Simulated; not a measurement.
**F interstitial in Si**

Aim: make a F interstitial in a supercell of 16 atoms of Si, relax it, in the charges +1, 0, -1, and find its formation energy, moment and surroundings.

Program: an electronic-structure code. Level of theory: DFT PBE, scalar-relativistic, plane waves, PAW. These are calculated values, not measurements.

2 further runs of the same task are left out: 2 set aside as unsound or not needed.

### 1 The starting structure

It takes space group P6_3/mmc (No. 194, hexagonal). The conventional cell has a = 3.851 Å, b = 3.851 Å, c = 6.365 Å, α = 90.00°, β = 90.00°, γ = 120.00°. Si (site symmetry 3m) is surrounded by 4 Si at 2.36 to 2.38 Å.

Coordinates:

```cif
data_structure
_symmetry_space_group_name_H-M 'P 1'
_symmetry_Int_Tables_number 1
_cell_length_a 3.8513
_cell_length_b 3.8513
_cell_length_c 6.3650
_cell_angle_alpha 90.000
_cell_angle_beta 90.000
_cell_angle_gamma 120.000
_cell_volume 81.76
loop_
_atom_site_label
_atom_site_type_symbol
_atom_site_fract_x
_atom_site_fract_y
_atom_site_fract_z
_atom_site_occupancy
Si1 Si 0.33333 0.66667 0.06293 1
Si2 Si 0.66667 0.33333 0.56293 1
Si3 Si 0.33333 0.66667 0.43707 1
Si4 Si 0.66667 0.33333 0.93707 1
```

It goes back to an entry of the Materials Project, which need not be the stable form.

This cell was relaxed beforehand with the same method: volume 20.44 Å³/atom, gap on the mesh 0.45 eV.

The host's static dielectric tensor, from an earlier linear-response run, has a mean of 12.98.

### 2 Reference: the perfect crystal in the supercell

input.yaml

```yaml
crystal:
  lattice:
    - [0.0, 0.0, 6.3650227274]
    - [7.7025612697, 1.0e-10, 0.0]
    - [-3.8512806349, 6.6706137337, 0.0]
  atoms:
    - { symbol: Si, position: [0.0629309403, 0.1666666667, 0.3333333333] }
    - { symbol: Si, position: [0.0629309403, 0.1666666667, 0.8333333333] }
    - { symbol: Si, position: [0.0629309403, 0.6666666667, 0.3333333333] }
    - { symbol: Si, position: [0.0629309403, 0.6666666667, 0.8333333333] }
    - { symbol: Si, position: [0.5629309403, 0.3333333333, 0.1666666667] }
    - { symbol: Si, position: [0.5629309403, 0.3333333333, 0.6666666667] }
    - { symbol: Si, position: [0.5629309403, 0.8333333333, 0.1666666667] }
    - { symbol: Si, position: [0.5629309403, 0.8333333333, 0.6666666667] }
    - { symbol: Si, position: [0.4370690597, 0.1666666667, 0.3333333333] }
    - { symbol: Si, position: [0.4370690597, 0.1666666667, 0.8333333333] }
    - { symbol: Si, position: [0.4370690597, 0.6666666667, 0.3333333333] }
    - { symbol: Si, position: [0.4370690597, 0.6666666667, 0.8333333333] }
    - { symbol: Si, position: [0.9370690597, 0.3333333333, 0.1666666667] }
    - { symbol: Si, position: [0.9370690597, 0.3333333333, 0.6666666667] }
    - { symbol: Si, position: [0.9370690597, 0.8333333333, 0.1666666667] }
    - { symbol: Si, position: [0.9370690597, 0.8333333333, 0.6666666667] }
basis:
  ecutwfc: 420
  xc_grid: 2
kpoints:
  mp_grid: { grid: [3, 3, 3], shift: [0.0, 0.0, 0.0] }
hamiltonian:
  xc: pbe
scf:
  occupations: { method: gaussian, width: 0.02 }
output:
  forces: true
  stress: true
  eigenvalues: true
```

Run with:

```sh
$ dft run input.yaml --threads 4 --pin off --max-ram 10240MiB --backend cpu --events-out ev --progress --plain --runs-dir out
```

Standard output, cut to the lines that bear on the results:

```text
Warning: RAYON_NUM_THREADS=4 ignored (pool sized by the plan → 4); use --threads N
[...]
Pseudopotentials: kind: paw
Pseudopotential: Si, paw, valence charge 4, recommended cutoff 420 eV (normal), Si.paw
Functional definition: PBE
[...]
Crystal: 16 atoms, lattice volume = 327.040 Å³
Basis set: ecut = 420 eV, 6375 PW (Γ), exchange–correlation on 90×108×108 points (8 copies of the dense FFT grid, shifted against one another)
Bands: 48, of which v1, the nominal top of the filled ones, is band 32 counted from 1 (31 counted from 0)
Symmetry: 96 space group operations
Space group: P63/mmc (ITA 194), of the structure as read, at distance tolerance 6.9e-5 Å
k-points: 6 of 27
[...]
E sigma→0 (E₀):  -10172.641027 eV
Fermi energy:    6.488138 eV
[...]
--- Forces (eV/Å), atoms counted from 1 ---
  atom   1  Si    -0.00000000    -0.00000000    -0.00454411
  atom   2  Si    -0.00000000    -0.00000000    -0.00454411
  atom   3  Si    -0.00000000    -0.00000000    -0.00454411
  atom   4  Si    -0.00000000    -0.00000000    -0.00454411
  atom   5  Si     0.00000000     0.00000000    -0.00454411
  atom   6  Si     0.00000000     0.00000000    -0.00454411
  atom   7  Si     0.00000000     0.00000000    -0.00454411
  atom   8  Si     0.00000000     0.00000000    -0.00454411
[...]
--- Stress (GPa, compression-positive) ---
        0.125411      -0.000000       0.000000
       -0.000000       0.125411      -0.000000
        0.000000      -0.000000      -0.002342
  P = ⅓ Tr σ = 0.0828 GPa (0.828 kbar)
--- Band table (eV; the first three rows and the last of 6) ---
[...]
```

Run time: 2 s. Hardware: 4 threads of Arm Neoverse V2, shared host; peak memory 0.77 GiB.

The supercell's rows, in vectors of the relaxed cell: 0 0 1; 2 0 0; 0 2 0.

### 3 Making the defect

The extra atom is put at (0.250, 0.000, 0.000) of the supercell, the middle of a void of radius 2.52 Å. The other atoms start on their ideal sites. Its neighbours are 6 Si at 2.52 Å.

### 4 Charge state 0

input.yaml

```yaml
crystal:
  lattice:
    - [0.0, 0.0, 6.3650227274]
    - [7.7025612697, 1.0e-10, 0.0]
    - [-3.8512806349, 6.6706137337, 0.0]
  atoms:
    - { symbol: Si, position: [0.0629309403, 0.1666666667, 0.3333333333], spin: 0.077 }
    - { symbol: Si, position: [0.0629309403, 0.1666666667, 0.8333333333], spin: 0.077 }
    - { symbol: Si, position: [0.0629309403, 0.6666666667, 0.3333333333] }
    - { symbol: Si, position: [0.0629309403, 0.6666666667, 0.8333333333], spin: 0.077 }
    - { symbol: Si, position: [0.5629309403, 0.3333333333, 0.1666666667], spin: 0.077 }
    - { symbol: Si, position: [0.5629309403, 0.3333333333, 0.6666666667] }
    - { symbol: Si, position: [0.5629309403, 0.8333333333, 0.1666666667], spin: 0.077 }
    - { symbol: Si, position: [0.5629309403, 0.8333333333, 0.6666666667], spin: 0.077 }
    - { symbol: Si, position: [0.4370690597, 0.1666666667, 0.3333333333], spin: 0.077 }
    - { symbol: Si, position: [0.4370690597, 0.1666666667, 0.8333333333], spin: 0.077 }
    - { symbol: Si, position: [0.4370690597, 0.6666666667, 0.3333333333] }
    - { symbol: Si, position: [0.4370690597, 0.6666666667, 0.8333333333], spin: 0.077 }
    - { symbol: Si, position: [0.9370690597, 0.3333333333, 0.1666666667], spin: 0.077 }
    - { symbol: Si, position: [0.9370690597, 0.3333333333, 0.6666666667] }
    - { symbol: Si, position: [0.9370690597, 0.8333333333, 0.1666666667], spin: 0.077 }
    - { symbol: Si, position: [0.9370690597, 0.8333333333, 0.6666666667], spin: 0.077 }
    - { symbol: F, position: [0.25, 0.0, 0.0], spin: 0.077 }
  host:
    lattice:
      - [3.8512806348, 0.0, 0.0]
      - [-1.9256403174, 3.3353068669, 0.0]
      - [0.0, 0.0, 6.3650227274]
    atoms:
      - { symbol: Si, position: [0.3333333333, 0.6666666667, 0.0629309403] }
      - { symbol: Si, position: [0.6666666667, 0.3333333333, 0.5629309403] }
      - { symbol: Si, position: [0.3333333333, 0.6666666667, 0.4370690597] }
      - { symbol: Si, position: [0.6666666667, 0.3333333333, 0.9370690597] }
basis:
  ecutwfc: 420
  xc_grid: 2
kpoints:
  mp_grid: { grid: [3, 3, 3], shift: [0.0, 0.0, 0.0] }
hamiltonian:
  xc: pbe
scf:
  occupations: { method: gaussian, width: 0.02 }
output:
  forces: true
  stress: false
  eigenvalues: true
  populations: true
  charged_corrections:
    defect_position: [0.25, 0.0, 0.0]
    epsilon: [[12.6179, 0.0, 0.0], [0.0, 12.6179, 0.0], [0.0, 0.0, 13.7065]]
  write_density: true
  write_potential: true
  elf: true
  volumetric_format: npy
magnetization:
  spin_polarized: true
relax:
  adjacent_minimum: "off"
  f_tol: 0.025
  max_steps: 45
```

Run with:

```sh
$ dft run input.yaml --threads 4 --pin off --max-ram 10240MiB --backend cpu --events-out ev --progress --plain --runs-dir out
```

Standard output, cut to the lines that bear on the results:

```text
Warning: RAYON_NUM_THREADS=4 ignored (pool sized by the plan → 4); use --threads N
[...]
[... 2 set-up lines as earlier in the session ...]
Pseudopotential: F, paw, valence charge 7, recommended cutoff 420 eV (normal), F.paw
[... 1 set-up line as earlier in the session ...]
[...]
Crystal: 17 atoms, lattice volume = 327.040 Å³
Basis set: ecut = 420 eV, 6375 PW (Γ), exchange–correlation on 90×108×108 points (8 copies of the dense FFT grid, shifted against one another)
[...]
WARN: the starting moments were not kept: the SCF closed with an absolute magnetisation of 6.6e-4 μB, where they sum to 1.001 μB in size (13 sites). That is at most 0.1 of that sum. Measured as dr2_m measures the in/out step, that magnetisation stands 1.8e-8 eV from none, at or under the [...]
relax step   1: F+E_penalty+E_count = -10979.81975958 eV  Δ(F+E_penalty+E_count) = +0.000e0 eV  max|allowed force component| = 4.639e-1 eV/Å  Δτ_max = 0.0000 Å  (13 SCF iters, dr2 threshold 1.56e-5 eV, accepted)
[...]
relax step   2: F+E_penalty+E_count = -10979.85240676 eV  Δ(F+E_penalty+E_count) = -3.265e-2 eV  max|allowed force component| = 9.554e-2 eV/Å  Δτ_max = 0.0161 Å  (5 SCF iters, dr2 threshold 1.35e-5 eV, accepted)
```

### 5 More of the same log: F interstitial, charge +0, atoms relaxed at the host's cell

Output, continued:

```text
SCF iter   1: F=—  HF=-10979.854259 eV  |F-HF|=—  |Δ(HF+E_count)|=         —  Δρ=2.11e-4 (↑2.07e-4 ↓2.11e-4)  dr2=8.28e-4  dr2_m=8.97e-8  M=0.000 μB ∫|m|=0.001 μB  β_m=0.30  ethr=4.14e-6  ⟨swp⟩=2.6  Hψ=1461  notcnv=0  defer=154
preconditioner: auto → Resta (q_TF=auto, 2.115 Å⁻¹)  ε∞=5.6  [insulator: Δε(μ)=0.358 eV  Ē_g=7.962 eV  σ=0.020 eV  W_gap=0.97  n_scr=46 (ndim 8)  ℏωp=17.1 eV  f_vac=0.000  D(μ)=6.00/eV (n_scr^D=26)  ε∞_Penn≈5.6]
spin=Collinear: Resta preconditioning applied to the charge; magnetization (m = ρ↑ − ρ↓) channel mixes plain (no charge-response kernel on spin).
SCF iter   2: F=—  HF=-10979.854137 eV  |F-HF|=—  |Δ(HF+E_count)|=   1.22e-4  Δρ=1.34e-4 (↑1.31e-4 ↓1.34e-4)  dr2=2.75e-4  dr2_m=5.05e-8  M=0.000 μB ∫|m|=0.001 μB  β_m=0.50  ethr=1.17e-6  ⟨swp⟩=1.0  Hψ=756  notcnv=0  defer=154
SCF iter   3: F=—  HF=-10979.854086 eV  |F-HF|=—  |Δ(HF+E_count)|=   5.06e-5  Δρ=5.19e-5 (↑5.19e-5 ↓5.18e-5)  dr2=2.89e-5  dr2_m=8.08e-9  M=0.000 μB ∫|m|=0.000 μB  β_m=0.47  ethr=3.87e-7  ⟨swp⟩=2.2  Hψ=789  notcnv=0  defer=154
SCF iter   4: F=—  HF=-10979.854046 eV  |F-HF|=—  |Δ(HF+E_count)|=   4.00e-5  Δρ=1.50e-5 (↑1.50e-5 ↓1.49e-5)  dr2=3.21e-6  dr2_m=2.96e-9  M=0.000 μB ∫|m|=0.000 μB  β_m=0.69  ethr=4.07e-8  ⟨swp⟩=2.0  Hψ=896  notcnv=0  defer=154
SCF iter   5: F=—  HF=-10979.854046 eV  |F-HF|=—  |Δ(HF+E_count)|=   2.24e-7  Δρ=3.26e-6 (↑3.12e-6 ↓3.26e-6)  dr2=1.41e-7  dr2_m=2.22e-10  M=0.000 μB ∫|m|=0.000 μB  β_m=0.77  ethr=4.52e-9  ⟨swp⟩=2.3  Hψ=829  notcnv=0  defer=154
SCF iter   6: F=-10979.854046 eV  HF=-10979.854046 eV  |F-HF|=9.45e-9  |Δ(HF+E_count)|=   7.78e-8  Δρ=7.25e-7 (↑7.23e-7 ↓7.25e-7)  dr2=8.00e-9  dr2_m=2.04e-11  M=0.000 μB ∫|m|=0.000 μB  ethr=1.41e-10  ⟨swp⟩=12.8  Hψ=4237  notcnv=0
the starting moments were not kept: the SCF closed with an absolute magnetisation of 1.8e-5 μB, where they sum to 1.001 μB in size (13 sites). That is at most 0.1 of that sum. Measured as dr2_m measures the in/out step, that magnetisation stands 1.1e-11 eV from none, at or under the dr2_threshold of 1.0e-7 eV: it is no larger than a step whose dr2_m would equal this threshold.
SCF 3 converged in 6 iterations: F = -10979.854046 eV  dr2 = 8.00e-9
relax step   3: F+E_penalty+E_count = -10979.85404630 eV  Δ(F+E_penalty+E_count) = -1.640e-3 eV  max|allowed force component| = 2.193e-2 eV/Å  Δτ_max = 0.0036 Å  (6 SCF iters, accepted)
SCF converged after 6 iterations
Magnetization: 0.0000 μB (35.5000 up, 35.5000 down)
Absolute magnetization: 0.0000 μB (∫|ρ↑−ρ↓|, with the PAW one-centre terms)
Spin contamination: 0.0000 ħ² per cell (⟨S²⟩ above its minimum at these occupations)
Per-site moments (μB) at R_I (Å): [(4.524873748144105e-7, 0.9726827157250508), (4.5248737485694906e-7, 0.9726827157250508), (3.598873018475751e-7, 0.973675520292268), (4.524873748160076e-7, 0.9726827157250508), (3.6997419279758166e-7, 0.9736755202922689), (7.329466174199233e-7, 0.9661110228486524), (3.699741928176928e-7, 0.973675520292268), (3.6997419279149573e-7, 0.9736755202922689), (4.524873748135275e-7, 0.9726827157250508), (4.524873748250578e-7, 0.9726827157250508), (3.598873018723009e-7, 0.973675520292268), (4.524873748541051e-7, 0.9726827157250508), (3.699741928311217e-7, 0.9736755202922689), (7.329466174475107e-7, 0.9661110228486524), (3.699741928827365e-7, 0.973675520292268), (3.6997419283693545e-7, 0.9736755202922687), (5.916065785916512e-7, 1.03812887730249)]
Free energy (F): -10979.854046 eV
Harris-Foulkes:  -10979.854046 eV  (|F-HF|=9.45e-9)
Internal energy: -10979.852850 eV  (E = F + TS)
E sigma→0 (E₀):  -10979.853448 eV
Entropy (-TS):   -0.001197 eV (-0.070 meV/atom)
Fermi energy:    5.643725 eV
--- Per-component energies (eV) ---
  E_band       = 53.586327
  E_kinetic    = 848.570215
  E_local      = -1341.413636  (includes V_loc(G=0)·N_el)
  E_nonlocal   = 487.534974
  E_hartree    = 505.915587
  E_xc         = -961.482516
  E_vxc        = -848.463313  (∫ρ·V_xc dr)
  E_paw        = -8403.821357  (= ΣΔE_a)
  E_vpaw       = -104.474749  (= ΣTr[D̂ρ^β])
  E_aug_tail   = 0.002144  (compensation charges beyond the density's cutoff)
  E_ewald      = -2115.158261
  E_smearing   = -0.001197  (= −TS)
  E_closure    = 0.000000  (closes the sum)
  Σ components = -10979.854046   (vs F -10979.854046, Δ=0.00e0)
--- Forces (eV/Å), atoms counted from 1 ---
  atom   1  Si     0.00000000    -0.00319479     0.01705360
  atom   2  Si    -0.00276677     0.00159740     0.01705360
  atom   3  Si    -0.00000000    -0.00000000     0.01117537
  atom   4  Si     0.00276677     0.00159740     0.01705360
  atom   5  Si     0.00287913     0.00166226     0.01377280
  atom   6  Si     0.00000000     0.00000000     0.02193275
  atom   7  Si    -0.00287913     0.00166226     0.01377280
  atom   8  Si     0.00000000    -0.00332453     0.01377280
  atom   9  Si     0.00000000    -0.00319479    -0.01705360
  atom  10  Si    -0.00276677     0.00159740    -0.01705360
  atom  11  Si    -0.00000000    -0.00000000    -0.01117537
  atom  12  Si     0.00276677     0.00159740    -0.01705360
  atom  13  Si     0.00287913     0.00166226    -0.01377280
  atom  14  Si     0.00000000     0.00000000    -0.02193275
  atom  15  Si    -0.00287913     0.00166226    -0.01377280
  atom  16  Si     0.00000000    -0.00332453    -0.01377280
  atom  17  F     -0.00000000    -0.00000000    -0.00000000
  max |Σ_I F_I| component: 1.02e-16 eV/Å
--- Band table (eV; the first three rows and the last of 12) ---
  k-point 0 ↑: bands = ["-16.4208", "-5.5288", "-3.6293", "-3.6293", "-3.4877", "-3.4395", "-1.9865", "-1.9865", "-1.7236", "-1.1209", "-1.1139", "-1.1139", "-0.5927", "-0.0145", "0.5311", "0.5311", "0.8611", "0.8611", "1.9096", "2.5834", "2.5834", "2.8743", "3.4493", "3.4719", "3.4719", "3.7812", "4.2488", "4.2488", "5.0061", "5.0061", "5.0604", "5.0679", "5.0679", "6.0168", "6.4934", "6.4934", "6.9247", "6.9247", "7.2941", "7.5789", "8.6412", "8.6412", "8.7723", "8.7723", "8.8247", "9.3806", "9.3806", "9.5022", "9.6549", "9.7855", "10.1433", "10.1433", "10.1555", "10.6277"]
  k-point 1 ↑: bands = ["-16.4207", "-5.2452", "-4.3892", "-3.7396", "-3.5752", "-3.1166", "-2.1640", "-1.6932", "-1.6764", "-1.3112", "-1.2553", "-0.9693", "-0.5478", "0.8029", "0.8967", "1.0022", "1.1526", "1.7913", "1.9864", "2.0831", "2.1690", "2.5058", "2.8737", "3.0320", "3.3376", "3.7299", "4.0661", "4.0708", "4.1354", "4.5485", "4.6662", "4.7629", "4.8020", "5.3219", "5.6186", "6.0034", "7.3377", "7.8974", "8.1180", "8.5515", "8.8461", "9.1154", "9.1836", "9.3128", "9.3259", "9.6935", "9.9171", "9.9615", "10.0797", "10.0995", "10.5944", "10.7334", "10.7979", "10.8506"]
  k-point 2 ↑: bands = ["-16.4207", "-4.8011", "-4.6939", "-4.4825", "-2.7040", "-2.5859", "-2.5831", "-2.4821", "-2.3367", "-0.9170", "-0.6901", "-0.5155", "-0.0860", "-0.0678", "1.0060", "1.4862", "1.5276", "1.6673", "2.0777", "2.1860", "2.4165", "2.9205", "2.9271", "2.9625", "2.9820", "3.0305", "3.3921", "3.7263", "3.9527", "4.0019", "4.8327", "4.8832", "4.9823", "5.0275", "5.2225", "5.3978", "7.5148", "8.5968", "8.7214", "8.9918", "9.0627", "9.1586", "9.5877", "9.6280", "9.7792", "9.8959", "9.9517", "10.2180", "10.3157", "10.8331", "10.8946", "11.0042", "11.1029", "11.1918"]
  k-point 5 ↓: bands = ["-16.4206", "-4.4535", "-4.3483", "-4.2099", "-3.4679", "-3.3588", "-3.2871", "-2.5325", "-2.3738", "-0.8354", "-0.7114", "0.2074", "0.3493", "0.4697", "1.3262", "1.3440", "1.5612", "1.8518", "1.9815", "2.0811", "2.6232", "2.8408", "2.8663", "3.0196", "3.1353", "3.6256", "3.7869", "3.9401", "4.1296", "4.1861", "4.4388", "4.4832", "4.5871", "4.8241", "4.9554", "5.1251", "8.3028", "8.3316", "8.4204", "8.6686", "8.8976", "8.9536", "9.3482", "9.4334", "9.4908", "9.8544", "9.8844", "9.9180", "10.1011", "10.1221", "10.2781", "10.7109", "10.7198", "10.7472"]
--- Relaxed structure (3 steps of the walk, 3 accepted, 0 SCFs on fresh bases) ---
  F+E_penalty+E_count = -10979.85404630 eV   max|allowed force component| = 2.193e-2 eV/Å
  atoms:
    - { symbol: Si, position: [0.06476745600316094, 0.16665780955355067, 0.3333156191071014] }
    - { symbol: Si, position: [0.06476745600316094, 0.16665780955355075, 0.8333421904464495] }
    - { symbol: Si, position: [0.06398755562191495, 0.6666666666666669, 0.3333333333333334] }
    - { symbol: Si, position: [0.06476745600316094, 0.6666843808928988, 0.8333421904464495] }
    - { symbol: Si, position: [0.564555993132748, 0.33474997773193504, 0.16737498886596752] }
    - { symbol: Si, position: [0.5660189343837077, 0.33333333333333337, 0.6666666666666669] }
    - { symbol: Si, position: [0.564555993132748, 0.8326250111340325, 0.16737498886596758] }
    - { symbol: Si, position: [0.564555993132748, 0.8326250111340325, 0.6652500222680651] }
    - { symbol: Si, position: [0.435232543996839, 0.16665780955355067, 0.3333156191071014] }
    - { symbol: Si, position: [0.435232543996839, 0.16665780955355075, 0.8333421904464495] }
    - { symbol: Si, position: [0.436012444378085, 0.6666666666666669, 0.3333333333333334] }
    - { symbol: Si, position: [0.435232543996839, 0.6666843808928988, 0.8333421904464495] }
    - { symbol: Si, position: [0.9354440068672522, 0.33474997773193504, 0.16737498886596752] }
    - { symbol: Si, position: [0.9339810656162926, 0.33333333333333337, 0.6666666666666669] }
    - { symbol: Si, position: [0.9354440068672522, 0.8326250111340325, 0.16737498886596758] }
    - { symbol: Si, position: [0.9354440068672522, 0.8326250111340325, 0.6652500222680651] }
    - { symbol: F, position: [0.25000000000000006, -1.1469714874809514e-20, -3.824331668725305e-21] }
--- Löwdin populations: 17 sites ---
  site symbol       q [e]    m [muB]
     0     Si      3.8615     0.0000
     1     Si      3.8615     0.0000
     2     Si      3.9517     0.0000
     3     Si      3.8615     0.0000
     4     Si      3.9297     0.0000
     5     Si      4.0378     0.0000
     6     Si      3.9297     0.0000
     7     Si      3.9297     0.0000
     8     Si      3.8615     0.0000
     9     Si      3.8615     0.0000
    10     Si      3.9517     0.0000
    11     Si      3.8615     0.0000
    12     Si      3.9297     0.0000
    13     Si      4.0378     0.0000
    14     Si      3.9297     0.0000
    15     Si      3.9297     0.0000
    16      F      7.5652     0.0000
  spilling = 0.009977 (of n_electrons = 71.000000)
```

Wall time 20 s (4 threads of Arm Neoverse V2, shared host); peak memory 0.77 GiB.

Step by step:

```
step  energy from step 1 (eV/cell)  largest force component (eV/Å)
   1                        0.0000                          0.4639
   2                       -0.0326                          0.0955
   3                       -0.0343                          0.0219
```

Step 1 is the start.

The largest move, 0.02 Å, is shared by several atoms, Si14 among them.

For the maps the cell is shifted so that the defect's site lies at its middle.

Density in a lattice plane of the grid's cell (edges 6.37 and 7.70 Å, at 0.487 of the third edge), which holds F.

Ten even steps from ' ' (0.02 e/Å³) to '@' (12.77 e/Å³):
```
                                        
                                        
                                        
                                        
                                        
                                        
                                        
                                        
                  ..--..                
                ..++@@++..              
                  ==##==                
                    ..                  
                                        
                                        
                                        
                                        
                                        
                                        
                                        
                                        
```
Columns run along the first of these edges and rows up along the second, over one cell in 20 and 20 even steps from the bottom left corner. Atoms in the plane (fractional): F at (0.50, 0.49).

ELF in the same plane.

Ten even steps from ' ' (0.01) to '@' (0.95):
```
                                        
      ..::::::..          ..::::::..    
....::==******==--......--==******==::..
::--++##%%@@@@##++------++##@@@@%%##++--
--==**%%@@@@@@%%**==--==**%%@@@@@@%%**==
----++%%@@@@@@##==::..::==##@@@@@@%%++--
..::==**##%%**--..      ..--**%%##**==::
  ....------..  ::==++==::  ..------....
              ::**%%%%%%**::            
              ==%%##++##%%==            
              --##%%**%%##--            
      ......  ..==######==..  ......    
....::==**++==......::......==++**==::..
::--++##%%@@%%**::......::**%%@@%%##++--
--==**%%@@@@@@%%++--::--++%%@@@@@@%%**==
----++%%@@@@@@%%++==--==++%%@@@@@@%%++--
::::--**##%%%%**==::::::==**%%%%##**--::
    ..::======--....  ....--======::..  
          ..                  ..        
                                        
```
Columns run along the first of these edges and rows up along the second, over one cell in 20 and 20 even steps from the bottom left corner. Atoms in the plane (fractional): F at (0.50, 0.49).

Both are smooth fields of the valence electrons: close to the nuclei they are not physical.

Maxima of ELF outside the ion cores: 0.96 on the Si–Si line, 1.2 Å from Si; 0.81 in the shell around F, 0.6 Å from F.

(Continued in part 2 of 3.)
